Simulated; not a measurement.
# N2 on Ru (Ruthenium) (111)

Aim: for Ru (Ruthenium), prepare the clean (111) slab, then compare the adsorption sites of N2.

Method: DFT RPBE, scalar-relativistic, plane waves, PAW.

2 further runs of the same task are left out: 2 set aside as unsound or not needed.

### Step 1. The structure to begin with

It takes space group P6_3/mmc (No. 194, hexagonal). Conventional cell: a = 2.733 Å, b = 2.733 Å, c = 4.317 Å, α = 90.00°, β = 90.00°, γ = 120.00°. Ru (site symmetry -6m2) has 12 Ru at 2.67 to 2.73 Å in its first shell of neighbours.

Structure file:

```cif
data_structure
_symmetry_space_group_name_H-M 'P 1'
_symmetry_Int_Tables_number 1
_cell_length_a 2.7333
_cell_length_b 2.7333
_cell_length_c 4.3165
_cell_angle_alpha 90.000
_cell_angle_beta 90.000
_cell_angle_gamma 120.000
_cell_volume 27.93
loop_
_atom_site_label
_atom_site_type_symbol
_atom_site_fract_x
_atom_site_fract_y
_atom_site_fract_z
_atom_site_occupancy
Ru1 Ru 0.33333 0.66667 0.25000 1
Ru2 Ru 0.66667 0.33333 0.75000 1
```

It is the result of an earlier relaxation at this level (volume 13.96 Å³/atom; gap on the mesh: none (metal)).

### Step 2. Cutting the slab

Planes are indexed in the bulk's conventional cell (P6_3/mmc (No. 194)), a = 2.733 Å, b = 2.733 Å, c = 4.317 Å, α = 90.00°, β = 90.00°, γ = 120.00°.

A (111) slab, 6.5 Å thick as cut, with 17 Å of vacuum; its outer planes are Ru (top) and Ru (bottom).

The slab as cut. Its planes from the bottom up:

```
plane  atoms per cell  height over the lowest (Å)
    1              Ru                        0.00
    2              Ru                        0.65
    3              Ru                        1.30
    4              Ru                        1.95
    5              Ru                        2.61
    6              Ru                        3.26
    7              Ru                        3.91
    8              Ru                        4.56
    9              Ru                        5.21
   10              Ru                        5.86
   11              Ru                        6.51
```

### Step 3. The clean surface, relaxed

input.yaml

```yaml
crystal:
  lattice:
    - [4.734202282, 0.0, 0.0]
    - [-2.367101141, 4.5277031494, 0.0]
    - [0.0, 0.0, 23.5145186781]
  atoms:
    - { symbol: Ru, position: [0.2347241705, 0.1361150076, 0.3614788002] }
    - { symbol: Ru, position: [0.1286138387, 0.5905610107, 0.3891830402] }
    - { symbol: Ru, position: [0.6891701735, 0.0450070137, 0.4168872801] }
    - { symbol: Ru, position: [0.5830598417, 0.4994530168, 0.4445915201] }
    - { symbol: Ru, position: [0.1436161766, 0.9538990198, 0.47229576] }
    - { symbol: Ru, position: [0.0375058448, 0.4083450229, 0.5] }
    - { symbol: Ru, position: [0.5980621796, 0.8627910259, 0.52770424] }
    - { symbol: Ru, position: [0.4919518478, 0.317237029, 0.5554084799] }
    - { symbol: Ru, position: [0.0525081827, 0.771683032, 0.5831127199] }
    - { symbol: Ru, position: [0.9463978509, 0.2261290351, 0.6108169598] }
    - { symbol: Ru, position: [0.5069541857, 0.6805750381, 0.6385211998] }
basis:
  ecutwfc: 420
kpoints:
  mp_grid: { grid: [7, 7, 1] }
hamiltonian:
  xc: rpbe
scf:
  occupations: { method: gaussian, width: 0.1 }
output:
  forces: true
  eigenvalues: true
  write_density: true
  write_potential: true
  elf: true
  volumetric_format: npy
relax:
  adjacent_minimum: "off"
  f_tol: 0.03
  max_steps: 70
  constraints: [{ sites: [0, 1, 2, 3, 4] }]
efield:
  axis: 3
  dipole_correction: true
```

On the command line:

```bash
dft run input.yaml --threads 2 --pin off --max-ram 5120MiB --backend cpu --events-out ev --progress --plain --runs-dir out
```

Output:

```text
Warning: RAYON_NUM_THREADS=2 ignored (pool sized by the plan → 2); use --threads N
Engine: dft, x86_64-unknown-linux-gnu
Pseudopotentials: kind: paw
Pseudopotential: Ru, paw, valence charge 16, recommended cutoff 420 eV (normal), Ru.paw
Functional definition: RPBE
  parameter kappa = 0.804
  parameter beta = 0.06672455060314922
  exchange = rpbe_x(kappa = kappa, mu = beta*pi^2/3)
  correlation = pbe_c(beta = beta)
Crystal: 11 atoms, lattice volume = 504.035 Å³
Basis set: ecut = 420 eV, 9819 PW (Γ), exchange–correlation on 64×72×320 points (8 copies of the dense FFT grid, shifted against one another)
Bands: 106, of which v1, the nominal top of the filled ones, is band 88 counted from 1 (87 counted from 0)
Symmetry: 1 space group operations
k-points: 25 of 49 (time reversal used)
Non-local potential: Ru, projectors of the file, l = 0: 3, l = 1: 2, l = 2: 2, l = 3: 1
PAW form: soft (Blöchl's): semilocal exchange-correlation on the pseudo side does not see the compensation charge
PAW frozen core: Ru, regenerated for the run's functional, and the local potential with it (the file was generated under x = pbe(κ = 0.804, μ = 0.2195149727645171), c = pbe(β = 0.06672455060314922))
PAW one-centre angular grid: Ru, 590 points (default); XC on 64 Gauss nodes
Initial density: superposition of atomic densities (neutral atoms: chi_scale 0, normalization atom), corrected by the library's trained network
Initial wavefunctions: pseudopotential atomic-orbital guess
Functional: x = rpbe, c = pbe(β = 0.06672455060314922)
SCF iter   1: F=—  HF=-64737.255153 eV  |F-HF|=—  |Δ(HF+E_count)|=         —  Δρ=7.43e-3  dr2=6.24e-1  ethr=1.77e-3  p=-0.000 e·Å  D=-1.41e-12 V/Å  ΔV_dip=0.00 eV  dr2_dipole=4.40e-7  V_vac-E_F(+/−)=4.17/4.17 eV  ⟨swp⟩=7.8  Hψ=11171  notcnv=0
efield: sawtooth ramp at fractional position 0.9500 (placed from the atoms, in the widest stretch of the axis that holds none; the zero of the levels goes with the place), width 0.1000; the density the first Hamiltonian is built on has a dipole p = -0.000 e·Å; the dipole correction subtracts the counter field D = -1.41e-12 V/Å, which shifts the + side's vacuum level by +0.00 eV against the − side's; the planar-averaged density in the ramp window peaks in size at 5.9e-6 e/Å³
preconditioner: auto → LDOS  [metal: Δε(μ)=0.022 eV  Ē_g=3.904 eV  σ=0.100 eV  W_gap=0.12  n_scr=94 (ndim 8)  ℏωp=15.5 eV  f_vac=0.610  D(μ)=16.53/eV (n_scr^D=108)  β→1.0]
SCF iter   2: F=—  HF=-64737.257692 eV  |F-HF|=—  |Δ(HF+E_count)|=   2.54e-3  Δρ=3.57e-3  dr2=3.90e-2  ethr=3.54e-4  p=0.000 e·Å  D=2.25e-5 V/Å  ΔV_dip=-0.00 eV  dr2_dipole=1.16e-6  V_vac-E_F(+/−)=4.16/4.16 eV  ⟨swp⟩=2.6  Hψ=4086  notcnv=0  defer=142
SCF iter   3: F=—  HF=-64737.254255 eV  |F-HF|=—  |Δ(HF+E_count)|=   3.44e-3  Δρ=1.37e-3  dr2=1.60e-2  ethr=2.22e-5  p=-0.000 e·Å  D=-7.28e-6 V/Å  ΔV_dip=0.00 eV  dr2_dipole=1.75e-8  V_vac-E_F(+/−)=4.19/4.19 eV  ⟨swp⟩=2.6  Hψ=5327  notcnv=0  defer=142
SCF iter   4: F=—  HF=-64737.252661 eV  |F-HF|=—  |Δ(HF+E_count)|=   1.59e-3  Δρ=5.14e-4  dr2=1.58e-3  ethr=9.08e-6  p=0.000 e·Å  D=1.28e-6 V/Å  ΔV_dip=-0.00 eV  dr2_dipole=7.25e-9  V_vac-E_F(+/−)=4.19/4.19 eV  ⟨swp⟩=2.4  Hψ=3641  notcnv=0  defer=109
SCF iter   5: F=—  HF=-64737.252484 eV  |F-HF|=—  |Δ(HF+E_count)|=   1.77e-4  Δρ=9.89e-5  dr2=1.83e-4  ethr=8.99e-7  p=0.000 e·Å  D=1.30e-6 V/Å  ΔV_dip=-0.00 eV  dr2_dipole=2.38e-9  V_vac-E_F(+/−)=4.18/4.18 eV  ⟨swp⟩=2.2  Hψ=3690  notcnv=0  defer=84
SCF iter   6: F=-64737.252500 eV  HF=-64737.252509 eV  |F-HF|=8.96e-6  |Δ(HF+E_count)|=   2.50e-5  Δρ=4.09e-5  dr2=2.08e-5  ethr=1.28e-8  p=-0.000 e·Å  D=-4.06e-7 V/Å  ΔV_dip=0.00 eV  dr2_dipole=5.68e-11  V_vac-E_F(+/−)=4.18/4.18 eV  ⟨swp⟩=20.2  Hψ=28202  notcnv=0
SCF 1 converged in 6 iterations: F = -64737.252500 eV  dr2 = 2.08e-5
relax step   1: F+E_penalty+E_count = -64737.25250014 eV  Δ(F+E_penalty+E_count) = +0.000e0 eV  max|allowed force component| = 1.703e0 eV/Å  Δτ_max = 0.0000 Å  (6 SCF iters, dr2 threshold 2.25e-5 eV, accepted)
[... 14 lines left out ...]
relax step   2: F+E_penalty+E_count = -64737.44857481 eV  Δ(F+E_penalty+E_count) = -1.961e-1 eV  max|allowed force component| = 5.055e-1 eV/Å  Δτ_max = 0.1948 Å  (7 SCF iters, dr2 threshold 1.00e-4 eV, accepted)
[... 8 lines left out ...]
relax step   3: F+E_penalty+E_count = -64737.46245489 eV  Δ(F+E_penalty+E_count) = -1.388e-2 eV  max|allowed force component| = 7.599e-2 eV/Å  Δτ_max = 0.0383 Å  (5 SCF iters, dr2 threshold 1.60e-5 eV, accepted)
[... 10 lines left out ...]
relax step   4: F+E_penalty+E_count = -64737.46354430 eV  Δ(F+E_penalty+E_count) = -1.089e-3 eV  max|allowed force component| = 3.996e-2 eV/Å  Δτ_max = 0.0135 Å  (7 SCF iters, accepted)
[... 8 lines left out ...]
relax step   5: F+E_penalty+E_count = -64737.46375387 eV  Δ(F+E_penalty+E_count) = -2.096e-4 eV  max|allowed force component| = 1.510e-2 eV/Å  Δτ_max = 0.0057 Å  (5 SCF iters, accepted)
WARN: The input density's exchange-correlation potential varies sharply where the density is thin. Do not read a vacuum level from v_tot or v_xc, or from such a field of the output density. On a cell that repeats whose density bears no net charge and no dipole along the vacuum's axis use v_es (v_loc + v_h of the components); under efield.dipole_correction with no amplitude use v_es + v_field, which holds any external_charges[].barrier, or the levels of the report's work_function block, which leave it out; under a non-zero efield.amplitude the vacuum is tilted and has no level; on a cell that repeats and bears such a dipole with no correction it is tilted too, and efield.dipole_correction with no amplitude gives each side of its ramp a level where efield: is served; in a cell that repeats whose density bears a net charge (total_charge, or a fill off its count) it is curved and has none; of a slab under crystal.periodic whose density bears no net charge use v_es, which has a level on each side, short of where the two are joined; of another it falls or rises all the way out and has none; of a slab beside external_charges read slab_vacuum_level instead, which it has where they leave it neutral. The grid or the basis barely resolves most such structure, and the values can differ between equally converged runs; as a rule a tighter scf.convergence.dr2_threshold does not remove it. Where the density itself ripples (under the LDA too) a higher basis.ecutwfc lessens it. The files hold the spikes' plane waves up to the density's cutoff. Files: v_tot and the like, and their columns of v_z.tsv (output.write_potential); v_xc and the like, and their columns of v_comp_z.tsv (output.write_potential_components); where files of the output density stand in their place, no point of their own thin density is over the threshold below, and this is of outcome.potential() and, of a run that writes arrays (npy), the arrays of these names. Measured: with its Gaussian average of σ = 0.25 Å subtracted twice, the exchange-correlation potential is over 0.1 eV at 1425 of the grid points where the equally averaged density (valence and model cores) is under 1e-3 e/Å³, and 0.167 eV at the most among them, at an averaged density of 2.6e-7 e/Å³. See output.write_potential in the manual, Limitations
SCF converged after 5 iterations
Free energy (F): -64737.463754 eV
Harris-Foulkes:  -64737.463754 eV  (|F-HF|=2.75e-7)
Internal energy: -64737.385471 eV  (E = F + TS)
E sigma→0 (E₀):  -64737.424612 eV
Entropy (-TS):   -0.078283 eV (-7.117 meV/atom)
Fermi energy:    4.069799 eV
Dipole field:    D = -0.003589 V/Å  (p = -0.009998 e·Å, saw-weighted, corrected)
Work function:   Φ+ = 4.2322 eV   Φ− = 4.1478 eV
Levels:          The Fermi level and band energies are counted from a zero that moves with the ramp; work functions are not
--- Per-component energies (eV) ---
  E_band       = -3952.926118
  E_kinetic    = 5639.976146
  E_local      = -264839.176194  (includes V_loc(G=0)·N_el)
  E_nonlocal   = 3774.594756
  E_hartree    = 128259.633772
  E_xc         = -2083.627739
  E_vxc        = -2610.317908  (∫ρ·V_xc dr)
  E_paw        = -38150.622268  (= ΣΔE_a)
  E_vpaw       = -2437.260622  (= ΣTr[D̂ρ^β])
  E_aug_tail   = -0.001913  (compensation charges beyond the density's cutoff)
  E_efield     = 0.000018  (sawtooth field / dipole correction)
  E_vefield    = -0.019606  (∫n·V_field dr)
  E_ewald      = 102662.940118
  E_core_change = -1.102168  (= ΣΔE_core)
  E_smearing   = -0.078283  (= −TS)
  E_closure    = -0.000000  (closes the sum)
  Σ components = -64737.463754   (vs F -64737.463754, Δ=0.00e0)
--- Forces (eV/Å), atoms counted from 1 ---
  atom   1  Ru     0.20331109    -0.04709023     1.69352477
  atom   2  Ru    -0.12018264     0.02516914     0.44614410
  atom   3  Ru     0.07412058     0.15177785    -0.63295729
  atom   4  Ru     0.19956906    -0.29380594    -0.81488302
  atom   5  Ru    -0.35149811     0.16796561    -0.69819143
  atom   6  Ru    -0.00748781    -0.00872543     0.00323735
  atom   7  Ru    -0.00985025     0.00247339     0.00436936
  atom   8  Ru    -0.00494632    -0.00118070     0.00221277
  atom   9  Ru     0.00486601     0.00555247     0.00092816
  atom  10  Ru     0.00173223    -0.01509777    -0.00122271
  atom  11  Ru     0.01043043     0.01297093    -0.00311576
  max |Σ_I F_I| component: 6.43e-5 eV/Å
--- Band table (eV; the first three rows and the last of 25) ---
  k-point 0: bands = ["-69.0548", "-68.9563", "-68.9246", "-68.9198", "-68.8843", "-68.7335", "-68.7111", "-68.5264", "-68.5011", "-68.3816", "-68.2026", "-39.4474", "-39.3683", "-39.3608", "-39.2619", "-39.1769", "-39.1358", "-39.0924", "-39.0793", "-39.0378", "-38.9791", "-38.8522", "-38.8131", "-38.7899", "-38.7864", "-38.7288", "-38.6742", "-38.6623", "-38.6215", "-38.6124", "-38.5770", "-38.5586", "-38.5389", "-38.5081", "-38.4604", "-38.4122", "-38.3683", "-38.3440", "-38.3259", "-38.2622", "-38.2306", "-38.1667", "-38.1209", "-38.0866", "-3.0405", "-1.4559", "-1.4395", "-1.2951", "-1.2809", "-0.6161", "-0.5558", "-0.5068", "-0.3660", "-0.2278", "-0.1241", "0.0243", "0.0892", "0.2003", "0.3000", "0.5146", "0.7872", "1.0292", "1.1893", "1.2948", "1.3963", "1.5166", "1.5644", "1.6876", "1.7747", "1.9813", "2.0266", "2.0457", "2.1775", "2.1929", "2.3414", "2.4858", "2.5256", "2.6342", "2.7042", "2.8657", "2.9218", "2.9898", "3.2157", "3.2864", "3.3111", "3.6188", "3.6233", "3.8490", "3.9788", "4.1085", "4.3751", "4.5194", "4.5980", "4.6652", "4.7961", "4.9729", "5.1753", "5.2156", "5.2250", "5.3106", "5.4205", "5.5310", "6.1960", "6.7662", "7.7679", "8.1288"]
[... 3 lines left out ...]
--- Relaxed structure (5 steps of the walk, 5 accepted, 0 SCFs on fresh bases) ---
  F+E_penalty+E_count = -64737.46375387 eV   max|allowed force component| = 1.510e-2 eV/Å
  atoms:
    - { symbol: Ru, position: [0.2347241705, 0.1361150076, 0.3614788002] }
    - { symbol: Ru, position: [0.1286138387, 0.5905610107, 0.38918304020000005] }
    - { symbol: Ru, position: [0.6891701735, 0.04500701370000001, 0.4168872801] }
    - { symbol: Ru, position: [0.5830598417000001, 0.49945301680000004, 0.4445915201000001] }
    - { symbol: Ru, position: [0.14361617660000003, 0.9538990198, 0.47229576] }
    - { symbol: Ru, position: [0.03800677249046036, 0.4073790640671441, 0.4987950717895696] }
    - { symbol: Ru, position: [0.5929520759030584, 0.8605784856240224, 0.5263241738104264] }
    - { symbol: Ru, position: [0.4962899284683594, 0.31915123419753516, 0.5558236397461515] }
    - { symbol: Ru, position: [0.056509088283862974, 0.7683383913331407, 0.5829872256053049] }
    - { symbol: Ru, position: [0.9460088704362197, 0.22236123833025595, 0.6066666073329046] }
    - { symbol: Ru, position: [0.5121331295605159, 0.681904582513858, 0.6304227121795476] }
```

Wall time 13 min (2 threads of AMD EPYC (Zen 3), shared host); peak memory 1.5 GiB.

The steps of the relaxation:

```
step  E - E(step 1) (eV/cell)  largest force component (eV/Å)
   1                   0.0000                          1.7034
   2                  -0.1961                          0.5055
   3                  -0.2100                          0.0760
   4                  -0.2110                          0.0400
   5                  -0.2113                          0.0151
```

Step 1 is the start.

A dipole layer in the vacuum cancels the field that periodic copies would set up if the slab's two faces differ.

Atoms 1, 2, 3, 4, 5 (counted from 1; the input counts from 0) are held at their places.

This gives work function 4.23 eV (top face), 4.15 eV (bottom face); dipole along +c -0.010 e·Å per cell.

Plane-averaged electrostatic potential energy of an electron across the slab, counted from the Fermi level:

z (Å), V (eV) and a bar:
```
     2.65       4.15 ##############################
     2.94       4.15 ##############################
     3.23       4.15 ##############################
     3.82       4.15 ##############################
     4.12       4.15 ##############################
     4.41       4.15 ##############################
     4.70       4.15 ##############################
     5.29       4.14 ##############################
     5.58       4.13 ##############################
     5.88       4.11 ##############################
     6.17       4.08 ##############################
     6.76       3.88 #############################
     7.05       3.60 #############################
     7.35       3.01 ############################
     7.64       1.65 ##########################
     8.23      -5.95 ###############
     8.52     -10.02 #########
     8.82     -12.59 #####
     9.11     -13.40 ####
     9.70     -13.96 ###
     9.99     -14.10 ###
    10.29     -14.19 ###
    10.58     -14.26 ###
    11.17     -14.64 ##
    11.46     -14.74 ##
    11.76     -14.60 ##
    12.05     -14.36 ###
    12.64     -13.78 ###
    12.93     -13.86 ###
    13.23     -14.35 ###
    13.52     -15.19 #
    14.11     -16.08 
    14.40     -15.46 #
    14.70     -13.02 #####
    14.99      -8.56 ###########
    15.58       0.58 #########################
    15.87       2.66 ############################
    16.17       3.48 #############################
    16.46       3.87 #############################
    17.05       4.14 ##############################
    17.34       4.19 ##############################
    17.64       4.21 ##############################
    17.93       4.22 ##############################
    18.52       4.23 ##############################
    18.81       4.23 ##############################
    19.11       4.23 ##############################
    19.40       4.23 ##############################
    19.99       4.23 ##############################
    20.28       4.23 ##############################
    20.58       4.23 ##############################
```

Density in a lattice plane of the grid's cell (edges 5.11 and 23.51 Å, at 0.038 of the third edge), which holds Ru.

Ten even steps from '0' (0.00 e/Å³) to '9' (8.08 e/Å³):
```
000000
000000
000000
000000
000000
000000
000000
046056
000011
109801
200002
000730
100000
000000
000000
000000
000000
000000
000000
000000
```
Columns run along the first of these edges and rows up along the second, over one cell in 6 and 20 even steps from the bottom left corner. Atoms in the plane (fractional): Ru at (0.41, 0.50), Ru at (0.77, 0.58).

ELF in the same plane.

Values, 12 rows by 6 columns:
```
0.00 0.00 0.00 0.00 0.00 0.00
0.00 0.00 0.00 0.00 0.00 0.00
0.01 0.01 0.01 0.01 0.01 0.01
0.23 0.12 0.16 0.27 0.24 0.20
0.28 0.43 0.53 0.28 0.65 0.59
0.34 0.29 0.58 0.67 0.27 0.37
0.30 0.25 0.23 0.48 0.33 0.25
0.20 0.17 0.30 0.15 0.18 0.23
0.01 0.01 0.02 0.01 0.01 0.02
0.00 0.00 0.00 0.00 0.00 0.00
0.00 0.00 0.00 0.00 0.00 0.00
0.00 0.00 0.00 0.00 0.00 0.00
```
Columns run along the first of these edges and rows up along the second, over one cell in 6 and 12 even steps from the bottom left corner. Atoms in the plane (fractional): Ru at (0.41, 0.50), Ru at (0.77, 0.58).

Both are smooth fields of the valence electrons: close to the nuclei they are not physical.

(Part 1 of 4 ends here.)
